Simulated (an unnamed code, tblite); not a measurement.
# [Ni(CN)4]2- (C4N4Ni (-2)): one state, many levels

Aim: run the singlet of [Ni(CN)4]2- (C4N4Ni (-2)) at one geometry on many levels, and compare frontier levels, spin and run time.

The runs use the unnamed code, Gaussian basis; as each input shows.

The runs, in order: GFN1-xTB, GFN2-xTB, PBE-D4/def2-TZVPD, r2SCAN-D4/def2-TZVPD, B3LYP-D4/def2-TZVPD, LC-ωPBE/def2-TZVPD, revPBE-D4/def2-TZVPD, B2PLYP/def2-TZVPD, LDA/def2-TZVPD, PBE+10HF/def2-SVPD, PBE+15HF/def2-SVPD, PBE+40HF/def2-SVPD, PBE-D4/def2-SVPD, PBE0-D4/def2-SVPD, HF/STO-3G, CCSD(T)/def2-SVPD, MP2/def2-TZVPD, RPA/def2-TZVPD.

### Step 1. The relaxed structure

The geometry is that of the singlet, from an earlier relaxation (PBE-D4/def2-SVPD).

9 atoms, charge -2, spin multiplicity 1.

Bond lengths: Ni1–C2 1.875 Å, Ni1–C4 1.875 Å, Ni1–C6 1.875 Å, Ni1–C8 1.875 Å, C2–N3 1.183 Å, C4–N5 1.183 Å, C6–N7 1.183 Å, C8–N9 1.183 Å. Angles: C2–Ni1–C4 90.0°, C2–Ni1–C6 179.9°, C2–Ni1–C8 90.0°, C4–Ni1–C6 90.0°, C4–Ni1–C8 179.9°, C6–Ni1–C8 90.0°, Ni1–C2–N3 179.9°, Ni1–C4–N5 179.9°, Ni1–C6–N7 180.0°, Ni1–C8–N9 179.9°.

Formally the metal is d8. No spin-orbit coupling is included. The ion is computed in the gas phase, without counter-ions or solvent.

PBE0-D4/def2-TZVPD was run before; its log isn't repeated, and its numbers join the tables.

### Step 2. GFN1-xTB

Tight binding, by tblite at 300 K electronic temperature and without a spin-polarisation term:

```python
tblite.interface.Calculator('GFN1-xTB', numbers, positions, charge=-2, uhf=0).singlepoint()
```

Energy -696.4036 eV, HOMO -1.64 eV, LUMO 1.20 eV.

### Step 3. GFN2-xTB

Tight binding, by tblite at 300 K electronic temperature and without a spin-polarisation term:

```python
tblite.interface.Calculator('GFN2-xTB', numbers, positions, charge=-2, uhf=0).singlepoint()
```

Energy -687.8783 eV, HOMO -1.42 eV, LUMO 1.14 eV.

### Step 4. PBE-D4/def2-TZVPD

start.molden holds the orbitals of an earlier run on this state, given as this run's starting guess.

Contents of in.yaml:

```yaml
crystal:
  periodic: [false, false, false]
  atoms:
    - {symbol: Ni, position_ang: [0.000006, 0.000007, -0.000223]}
    - {symbol: C, position_ang: [1.875087, -0.001039, -0.034011]}
    - {symbol: N, position_ang: [3.057770, -0.001806, -0.056767]}
    - {symbol: C, position_ang: [0.001350, 1.875373, 0.012070]}
    - {symbol: N, position_ang: [0.002087, 3.058237, 0.021623]}
    - {symbol: C, position_ang: [-1.875160, 0.001148, 0.030492]}
    - {symbol: N, position_ang: [-3.057918, 0.001697, 0.048871]}
    - {symbol: C, position_ang: [-0.001257, -1.875370, -0.008972]}
    - {symbol: N, position_ang: [-0.001975, -3.058266, -0.013092]}
basis:
  gaussian: {orbitals: def2-TZVPD, initial_orbitals: start.molden}
total_charge: -2
hamiltonian: {xc: pbe, dispersion: d4}
scf: {omitted_lower_state_checks: [starts]}
output: {forces: true, orbitals: {seedname: orbitals}}
```

Launch:

```bash
> dft run in.yaml --threads 4 --pin off --events-out ev --progress --plain --max-ram 8704MiB
```

What it wrote:

```text
Functional definition: PBE
  name "PBE"
  cite "Perdew, Burke & Ernzerhof, Phys. Rev. Lett. 77, 3865 (1996) doi:10.1103/PhysRevLett.77.3865"
  parent pbe
  parameter kappa = 0.804
  parameter beta = 0.06672455060314922
  exchange = pbe_x(kappa = kappa, mu = beta*pi^2/3)
  correlation = pbe_c(beta = beta)
these checks for a lower state are left out or cut short: starts
1874 factors; their error is unknown
mean field evaluation 1: about -51139.0187 eV, gradient 1.4e1 eV
mean field evaluation 2: about -51139.4157 eV, gradient 7.9e-1 eV
mean field evaluation 4: about -51139.3866 eV, gradient 2.9e-1 eV
mean field evaluation 8: about -51139.3867 eV, gradient 2.2e-5 eV
mean field -51139.38666877 eV, -1879.3377965562 hartree, gradient 2.2e-5 eV, S^2 0.000000; 0 other end points of the search recorded, 0 dependent functions left out
the calculation of the forces begins
reference -51139.38672414 eV, -1879.3377985909 hartree; 41, 41 occupied and 303, 303 virtual orbitals, 1874 factors
Total energy: -51139.73264980 eV, -1879.3505111243 hartree
Atom 0 at     0.000006     0.000007    -0.000223 Å, force    -0.000154     0.000678     0.000022 eV/Å
Atom 1 at     1.875087    -0.001039    -0.034011 Å, force     0.603437    -0.000948    -0.012669 eV/Å
Atom 2 at     3.057770    -0.001806    -0.056767 Å, force    -0.663228     0.000646     0.013760 eV/Å
Atom 3 at     0.001350     1.875373     0.012070 Å, force    -0.000073     0.603420     0.006319 eV/Å
Atom 4 at     0.002087     3.058237     0.021623 Å, force    -0.000209    -0.663433    -0.006744 eV/Å
Atom 5 at    -1.875160     0.001148     0.030492 Å, force    -0.603111    -0.000259     0.009162 eV/Å
Atom 6 at    -3.057918     0.001697     0.048871 Å, force     0.663229    -0.000031    -0.009812 eV/Å
Atom 7 at    -0.001257    -1.875370    -0.008972 Å, force    -0.000199    -0.603588    -0.001415 eV/Å
Atom 8 at    -0.001975    -3.058266    -0.013092 Å, force     0.000309     0.663516     0.001377 eV/Å
Dipole moment:     0.000021     0.000070    -0.000357 e Å
Checks for a lower state left out: starts
```

Run time: 7 s. Hardware: 4 threads of Arm Neoverse V2, shared host.

From the report: HOMO 2.21 eV, LUMO 5.60 eV. Doubts: highest occupied level lies above zero.

### Step 5. r2SCAN-D4/def2-TZVPD

Edit in.yaml of step 4 so:

```diff
@@ -15,4 +15,4 @@
 total_charge: -2
-hamiltonian: {xc: pbe, dispersion: d4}
+hamiltonian: {xc: r2scan, dispersion: d4}
 scf: {omitted_lower_state_checks: [starts]}
-output: {forces: true, orbitals: {seedname: orbitals}}
+output: {orbitals: {seedname: orbitals}}
```

Launched as before.

What it wrote:

```text
Functional definition: r2SCAN
  name "r2SCAN"
  cite "Furness, Kaplan, Ning, Perdew & Sun, J. Phys. Chem. Lett. 11, 8208 (2020) doi:10.1021/acs.jpclett.0c02405"
  cite "Furness, Kaplan, Ning, Perdew & Sun, J. Phys. Chem. Lett. 11, 9248 (2020) doi:10.1021/acs.jpclett.0c03077"
  parent r2scan
  parameter k0 = 0.174
  parameter k1 = 0.065
  parameter a1 = 4.9479
  exchange = r2scan_x(k0 = k0, k1 = k1, a1 = a1)
  correlation = r2scan_c
these checks for a lower state are left out or cut short: starts
1874 factors; their error is unknown
mean field evaluation 1: about -51151.1674 eV, gradient 8.0e0 eV
mean field evaluation 2: about -51151.3378 eV, gradient 4.0e-1 eV
mean field evaluation 4: about -51151.3238 eV, gradient 3.6e-1 eV
mean field evaluation 8: about -51151.3239 eV, gradient 1.0e-5 eV
mean field -51151.32391183 eV, -1879.7764821471 hartree, gradient 1.0e-5 eV, S^2 0.000000; 0 other end points of the search recorded, 0 dependent functions left out
reference -51151.32393097 eV, -1879.7764828505 hartree; 41, 41 occupied and 303, 303 virtual orbitals, 1874 factors
Total energy: -51151.41583079 eV, -1879.7798601066 hartree
Checks for a lower state left out: starts
```

Wall time 12 s (4 threads of Arm Neoverse V2, shared host); peak memory 0.69 GiB.

HOMO 2.03 eV, LUMO 5.72 eV. Doubts: highest occupied level lies above zero.

### Step 6. B3LYP-D4/def2-TZVPD

Edit in.yaml of step 5 so:

```diff
@@ -15,3 +15,3 @@
 total_charge: -2
-hamiltonian: {xc: r2scan, dispersion: d4}
+hamiltonian: {xc: {name: B3LYP}, dispersion: d4}
 scf: {omitted_lower_state_checks: [starts]}
```

Same command.

What it wrote:

```text
Functional definition: B3LYP
  name "B3LYP"
  cite "Stephens, Devlin, Chabalowski & Frisch, J. Phys. Chem. 98, 11623 (1994) doi:10.1021/j100096a001"
  cite "Becke, Phys. Rev. A 38, 3098 (1988) doi:10.1103/PhysRevA.38.3098"
  cite "Lee, Yang & Parr, Phys. Rev. B 37, 785 (1988) doi:10.1103/PhysRevB.37.785"
  cite "Vosko, Wilk & Nusair, Can. J. Phys. 58, 1200 (1980) doi:10.1139/p80-159"
  parameter a0 = 0.2
  parameter ax = 0.72
  parameter ac = 0.81
  exchange = (1 - a0 - ax)*slater_x + ax*b88_x + a0*exact_x
  correlation = (1 - ac)*vwn_rpa_c + ac*lyp_c
these checks for a lower state are left out or cut short: starts
1941 factors; their error is unknown
mean field evaluation 1: about -51157.8780 eV, gradient 9.1e0 eV
mean field evaluation 2: about -51157.9871 eV, gradient 9.8e-2 eV
mean field evaluation 4: about -51158.0767 eV, gradient 1.9e-4 eV
mean field -51158.07669739 eV, -1880.0246424394 hartree, gradient 2.5e-5 eV, S^2 0.000000; 0 other end points of the search recorded, 0 dependent functions left out
reference -51158.07702287 eV, -1880.0246544003 hartree; 41, 41 occupied and 303, 303 virtual orbitals, 1941 factors
Total energy: -51158.63175408 eV, -1880.0450403965 hartree
Checks for a lower state left out: starts
```

Wall time 11 s (4 threads of Arm Neoverse V2, shared host); peak memory 1.4 GiB.

HOMO 0.56 eV, LUMO 6.18 eV. Doubts: highest occupied level lies above zero.

### Step 7. LC-ωPBE/def2-TZVPD

Edit in.yaml of step 6 so:

```diff
@@ -15,3 +15,3 @@
 total_charge: -2
-hamiltonian: {xc: {name: B3LYP}, dispersion: d4}
+hamiltonian: {xc: {name: LC-wPBE}}
 scf: {omitted_lower_state_checks: [starts]}
```

Same command.

What it wrote:

```text
Functional definition: LC-wPBE
  name "LC-wPBE"
  cite "Vydrov & Scuseria, J. Chem. Phys. 125, 234109 (2006) doi:10.1063/1.2409292"
  cite "Heyd & Scuseria, J. Chem. Phys. 120, 7274 (2004) doi:10.1063/1.1668634"
  cite "Ernzerhof & Perdew, J. Chem. Phys. 109, 3313 (1998) doi:10.1063/1.476928"
  cite "Perdew, Burke & Ernzerhof, Phys. Rev. Lett. 77, 3865 (1996) doi:10.1103/PhysRevLett.77.3865"
  parent pbe
  parameter omega = 0.4/bohr
  exchange = pbe_x_sr(omega) + exact_x_lr(omega)
  correlation = pbe_c
these checks for a lower state are left out or cut short: starts
1874 factors; their error is unknown
590 factors; integrals over basis functions are off by at most 3.5e-5 eV
mean field evaluation 1: about -51143.3686 eV, gradient 1.2e1 eV
mean field evaluation 2: about -51143.5525 eV, gradient 2.3e-1 eV
mean field evaluation 4: about -51143.5232 eV, gradient 8.3e-4 eV
mean field -51143.52316747 eV, -1879.4898100795 hartree, gradient 9.5e-6 eV, S^2 0.000000; 0 other end points of the search recorded, 0 dependent functions left out
reference -51143.52316748 eV, -1879.4898100799 hartree; 41, 41 occupied and 303, 303 virtual orbitals, 1874 factors
Total energy: -51143.52316748 eV, -1879.4898100799 hartree
Checks for a lower state left out: starts
```

It took 7.5 s on 4 threads of Arm Neoverse V2, shared host; peak memory 1 GiB.

Report: HOMO -2.54 eV, LUMO 8.16 eV.

### Step 8. revPBE-D4/def2-TZVPD

Edit in.yaml of step 7 so:

```diff
@@ -15,3 +15,3 @@
 total_charge: -2
-hamiltonian: {xc: {name: LC-wPBE}}
+hamiltonian: {xc: {name: revPBE}, dispersion: d4}
 scf: {omitted_lower_state_checks: [starts]}
```

Launched as before.

What it wrote:

```text
Functional definition: revPBE
  name "revPBE"
  cite "Zhang & Yang, Phys. Rev. Lett. 80, 890 (1998) doi:10.1103/PhysRevLett.80.890"
  cite "Perdew, Burke & Ernzerhof, Phys. Rev. Lett. 77, 3865 (1996) doi:10.1103/PhysRevLett.77.3865"
  parameter kappa = 1.245
  parameter beta = 0.06672455060314922
  exchange = pbe_x(kappa = kappa, mu = beta*pi^2/3)
  correlation = pbe_c(beta = beta)
these checks for a lower state are left out or cut short: starts
1874 factors; their error is unknown
mean field evaluation 1: about -51151.9351 eV, gradient 1.4e1 eV
mean field evaluation 2: about -51152.2798 eV, gradient 7.6e-1 eV
mean field evaluation 4: about -51152.2509 eV, gradient 2.9e-1 eV
mean field evaluation 8: about -51152.2510 eV, gradient 1.5e-5 eV
mean field -51152.25099607 eV, -1879.8105518647 hartree, gradient 1.5e-5 eV, S^2 0.000000; 0 other end points of the search recorded, 0 dependent functions left out
reference -51152.25106387 eV, -1879.8105543562 hartree; 41, 41 occupied and 303, 303 virtual orbitals, 1874 factors
Total energy: -51153.18141881 eV, -1879.8447442695 hartree
Checks for a lower state left out: starts
```

Wall time 7 s (4 threads of Arm Neoverse V2, shared host).

From the report: HOMO 2.31 eV, LUMO 5.70 eV. Doubts: highest occupied level lies above zero.

### Step 9. B2PLYP/def2-TZVPD

Edit in.yaml of step 8 so:

```diff
@@ -15,4 +15,3 @@
 total_charge: -2
-hamiltonian: {xc: {name: revPBE}, dispersion: d4}
+hamiltonian: {xc: {name: B2PLYP}}
 scf: {omitted_lower_state_checks: [starts]}
-output: {orbitals: {seedname: orbitals}}
```

The command is unchanged.

What it wrote:

```text
Functional definition: B2PLYP
  name "B2PLYP"
  cite "Grimme, J. Chem. Phys. 124, 034108 (2006) doi:10.1063/1.2148954"
  cite "Becke, Phys. Rev. A 38, 3098 (1988) doi:10.1103/PhysRevA.38.3098"
  cite "Lee, Yang & Parr, Phys. Rev. B 37, 785 (1988) doi:10.1103/PhysRevB.37.785"
  parameter a = 0.53
  parameter c = 0.27
  exchange = (1 - a)*b88_x + a*exact_x
  correlation = (1 - c)*lyp_c + c*(mp2_os + mp2_ss)
these checks for a lower state are left out or cut short: starts
2321 factors; integrals over basis functions are off by at most 9.7e-4 eV
mean field evaluation 1: about -51123.3717 eV, gradient 1.4e1 eV
mean field evaluation 2: about -51123.8544 eV, gradient 5.5e-1 eV
mean field evaluation 4: about -51124.2738 eV, gradient 6.3e-3 eV
mean field evaluation 8: about -51124.2738 eV, gradient 2.2e-6 eV
mean field -51124.27384668 eV, -1878.7824105882 hartree, gradient 2.1e-6 eV, S^2 0.000000; 0 other end points of the search recorded, 0 dependent functions left out
13 core orbitals not correlated: weight in the atoms' cores, before any rotation towards them, 1.000 or more for the frozen orbitals, at most 0.000 for the correlated occupied ones
reference -51124.27406727 eV, -1878.7824186946 hartree; 28, 28 occupied and 303, 303 virtual orbitals, 2321 factors
second order -73.37405935 eV of doubles, -0.00000000 eV of singles
Total energy: -51144.08506329 eV, -1879.5104593701 hartree
Checks for a lower state left out: starts
```

Run time: 20 s. Hardware: 4 threads of Arm Neoverse V2, shared host; peak memory 1.5 GiB.

### Step 10. LDA/def2-TZVPD

Edit in.yaml of step 9 so:

```diff
@@ -15,3 +15,4 @@
 total_charge: -2
-hamiltonian: {xc: {name: B2PLYP}}
+hamiltonian: {xc: lda}
 scf: {omitted_lower_state_checks: [starts]}
+output: {orbitals: {seedname: orbitals}}
```

Launched as before.

What it wrote:

```text
Functional definition: SPW92
  name "SPW92"
  cite "Dirac, Proc. Camb. Phil. Soc. 26, 376 (1930) doi:10.1017/S0305004100016108"
  cite "Slater, Phys. Rev. 81, 385 (1951) doi:10.1103/PhysRev.81.385"
  cite "Perdew & Wang, Phys. Rev. B 45, 13244 (1992) doi:10.1103/PhysRevB.45.13244"
  exchange = slater_x
  correlation = pw_c
these checks for a lower state are left out or cut short: starts
1874 factors; their error is unknown
mean field evaluation 1: about -50999.3304 eV, gradient 5.4e1 eV
mean field evaluation 2: about -51000.2999 eV, gradient 1.8e0 eV
mean field evaluation 4: about -51000.3017 eV, gradient 2.9e-1 eV
mean field evaluation 8: about -51000.3018 eV, gradient 2.0e-5 eV
mean field -51000.30182469 eV, -1874.2265228112 hartree, gradient 2.0e-5 eV, S^2 0.000000; 0 other end points of the search recorded, 0 dependent functions left out
reference -51000.30187899 eV, -1874.2265248066 hartree; 41, 41 occupied and 303, 303 virtual orbitals, 1874 factors
Total energy: -51000.30187899 eV, -1874.2265248066 hartree
Checks for a lower state left out: starts
```

It took 3.3 s on 4 threads of Arm Neoverse V2, shared host.

HOMO 1.91 eV, LUMO 5.32 eV. Doubts: highest occupied level lies above zero.

### Step 11. PBE+10HF/def2-SVPD

Edit in.yaml of step 10 so:

```diff
@@ -13,5 +13,5 @@
 basis:
-  gaussian: {orbitals: def2-TZVPD, initial_orbitals: start.molden}
+  gaussian: {orbitals: def2-SVPD, initial_orbitals: start.molden}
 total_charge: -2
-hamiltonian: {xc: lda}
+hamiltonian: {xc: {text: "exchange = 0.90*pbe_x + 0.10*exact_x\ncorrelation = pbe_c"}}
 scf: {omitted_lower_state_checks: [starts]}
```

Launched as before.

What it wrote:

```text
Functional definition: unnamed
  exchange = 0.90*pbe_x + 0.10*exact_x
  correlation = pbe_c
these checks for a lower state are left out or cut short: starts
1783 factors; their error is unknown
mean field evaluation 1: about -51121.6672 eV, gradient 1.0e1 eV
mean field evaluation 2: about -51121.9757 eV, gradient 3.7e-1 eV
mean field evaluation 4: about -51121.9777 eV, gradient 2.0e-1 eV
mean field -51121.97779838 eV, -1878.6980323695 hartree, gradient 7.8e-5 eV, S^2 0.000000; 0 other end points of the search recorded, 0 dependent functions left out
reference -51121.97785843 eV, -1878.6980345760 hartree; 41, 41 occupied and 153, 153 virtual orbitals, 1783 factors
Total energy: -51121.97785843 eV, -1878.6980345760 hartree
Checks for a lower state left out: starts
```

It took 4.3 s on 4 threads of Arm Neoverse V2, shared host; peak memory 0.7 GiB.

Report: HOMO 1.56 eV, LUMO 6.06 eV. Doubts: highest occupied level lies above zero.

### Step 12. PBE+15HF/def2-SVPD

Edit in.yaml of step 11 so:

```diff
@@ -15,3 +15,3 @@
 total_charge: -2
-hamiltonian: {xc: {text: "exchange = 0.90*pbe_x + 0.10*exact_x\ncorrelation = pbe_c"}}
+hamiltonian: {xc: {text: "exchange = 0.85*pbe_x + 0.15*exact_x\ncorrelation = pbe_c"}}
 scf: {omitted_lower_state_checks: [starts]}
```

The command is unchanged.

What it wrote:

```text
Functional definition: unnamed
  exchange = 0.85*pbe_x + 0.15*exact_x
  correlation = pbe_c
these checks for a lower state are left out or cut short: starts
1797 factors; their error is unknown
mean field evaluation 1: about -51121.3873 eV, gradient 1.0e1 eV
mean field evaluation 2: about -51121.6493 eV, gradient 2.8e-1 eV
mean field evaluation 4: about -51121.6991 eV, gradient 3.3e-3 eV
mean field -51121.69908867 eV, -1878.6877899765 hartree, gradient 9.6e-6 eV, S^2 0.000000; 0 other end points of the search recorded, 0 dependent functions left out
reference -51121.69914631 eV, -1878.6877920946 hartree; 41, 41 occupied and 153, 153 virtual orbitals, 1797 factors
Total energy: -51121.69914631 eV, -1878.6877920946 hartree
Checks for a lower state left out: starts
```

It took 4.5 s on 4 threads of Arm Neoverse V2, shared host; peak memory 0.7 GiB.

HOMO 1.16 eV, LUMO 6.22 eV. Doubts: highest occupied level lies above zero.

### Step 13. PBE+40HF/def2-SVPD

Edit in.yaml of step 12 so:

```diff
@@ -15,3 +15,3 @@
 total_charge: -2
-hamiltonian: {xc: {text: "exchange = 0.85*pbe_x + 0.15*exact_x\ncorrelation = pbe_c"}}
+hamiltonian: {xc: {text: "exchange = 0.60*pbe_x + 0.40*exact_x\ncorrelation = pbe_c"}}
 scf: {omitted_lower_state_checks: [starts]}
```

Launched as before.

What it wrote:

```text
Functional definition: unnamed
  exchange = 0.60*pbe_x + 0.40*exact_x
  correlation = pbe_c
these checks for a lower state are left out or cut short: starts
2036 factors; their error is unknown
mean field evaluation 1: about -51119.9883 eV, gradient 1.4e1 eV
mean field evaluation 2: about -51120.4307 eV, gradient 4.6e-1 eV
mean field evaluation 4: about -51120.7234 eV, gradient 3.1e-1 eV
mean field evaluation 8: about -51120.7236 eV, gradient 7.3e-6 eV
mean field -51120.72357423 eV, -1878.6519404818 hartree, gradient 7.3e-6 eV, S^2 0.000000; 0 other end points of the search recorded, 0 dependent functions left out
reference -51120.72361772 eV, -1878.6519420801 hartree; 41, 41 occupied and 153, 153 virtual orbitals, 2036 factors
Total energy: -51120.72361772 eV, -1878.6519420801 hartree
Checks for a lower state left out: starts
```

Wall time 5.5 s (4 threads of Arm Neoverse V2, shared host); peak memory 0.75 GiB.

Report: HOMO -1.05 eV, LUMO 6.99 eV.

### Step 14. PBE-D4/def2-SVPD

Edit in.yaml of step 13 so:

```diff
@@ -15,3 +15,3 @@
 total_charge: -2
-hamiltonian: {xc: {text: "exchange = 0.60*pbe_x + 0.40*exact_x\ncorrelation = pbe_c"}}
+hamiltonian: {xc: pbe, dispersion: d4}
 scf: {omitted_lower_state_checks: [starts]}
```

The command is unchanged.

What it wrote:

```text
Functional definition: PBE
  name "PBE"
  cite "Perdew, Burke & Ernzerhof, Phys. Rev. Lett. 77, 3865 (1996) doi:10.1103/PhysRevLett.77.3865"
  parent pbe
  parameter kappa = 0.804
  parameter beta = 0.06672455060314922
  exchange = pbe_x(kappa = kappa, mu = beta*pi^2/3)
  correlation = pbe_c(beta = beta)
these checks for a lower state are left out or cut short: starts
1769 factors; their error is unknown
mean field evaluation 1: about -51122.2268 eV, gradient 1.2e1 eV
mean field evaluation 2: about -51122.7138 eV, gradient 7.0e-1 eV
mean field evaluation 4: about -51122.6217 eV, gradient 1.9e-1 eV
mean field -51122.62179199 eV, -1878.7216986980 hartree, gradient 8.7e-5 eV, S^2 0.000000; 0 other end points of the search recorded, 0 dependent functions left out
reference -51122.62185669 eV, -1878.7217010758 hartree; 41, 41 occupied and 153, 153 virtual orbitals, 1769 factors
Total energy: -51122.96778235 eV, -1878.7344136092 hartree
Checks for a lower state left out: starts
```

It took 3 s on 4 threads of Arm Neoverse V2, shared host.

From the report: HOMO 2.31 eV, LUMO 5.74 eV. Doubts: highest occupied level lies above zero.

### Step 15. PBE0-D4/def2-SVPD

Edit in.yaml of step 14 so:

```diff
@@ -15,3 +15,3 @@
 total_charge: -2
-hamiltonian: {xc: pbe, dispersion: d4}
+hamiltonian: {xc: pbe0, dispersion: d4}
 scf: {omitted_lower_state_checks: [starts]}
```

The command is unchanged.

What it wrote:

```text
Functional definition: PBE0
  name "PBE0"
  cite "Adamo & Barone, J. Chem. Phys. 110, 6158 (1999) doi:10.1063/1.478522"
  cite "Perdew, Burke & Ernzerhof, Phys. Rev. Lett. 77, 3865 (1996) doi:10.1103/PhysRevLett.77.3865"
  parent pbe
  parameter a = 0.25
  parameter kappa = 0.804
  parameter beta = 0.06672455060314922
  exchange = (1 - a)*pbe_x(kappa = kappa, mu = beta*pi^2/3) + a*exact_x
  correlation = pbe_c(beta = beta)
these checks for a lower state are left out or cut short: starts
1827 factors; their error is unknown
mean field evaluation 1: about -51120.8277 eV, gradient 1.1e1 eV
mean field evaluation 2: about -51121.0806 eV, gradient 1.9e-1 eV
mean field evaluation 4: about -51121.2266 eV, gradient 4.6e-4 eV
mean field -51121.22660025 eV, -1878.6704263473 hartree, gradient 1.5e-5 eV, S^2 0.000000; 0 other end points of the search recorded, 0 dependent functions left out
reference -51121.22665272 eV, -1878.6704282756 hartree; 41, 41 occupied and 153, 153 virtual orbitals, 1827 factors
Total energy: -51121.52583260 eV, -1878.6814229334 hartree
Checks for a lower state left out: starts
```

It took 4.6 s on 4 threads of Arm Neoverse V2, shared host; peak memory 0.71 GiB.

From the report: HOMO 0.32 eV, LUMO 6.54 eV. Doubts: highest occupied level lies above zero.

[end of part 1 of 2]
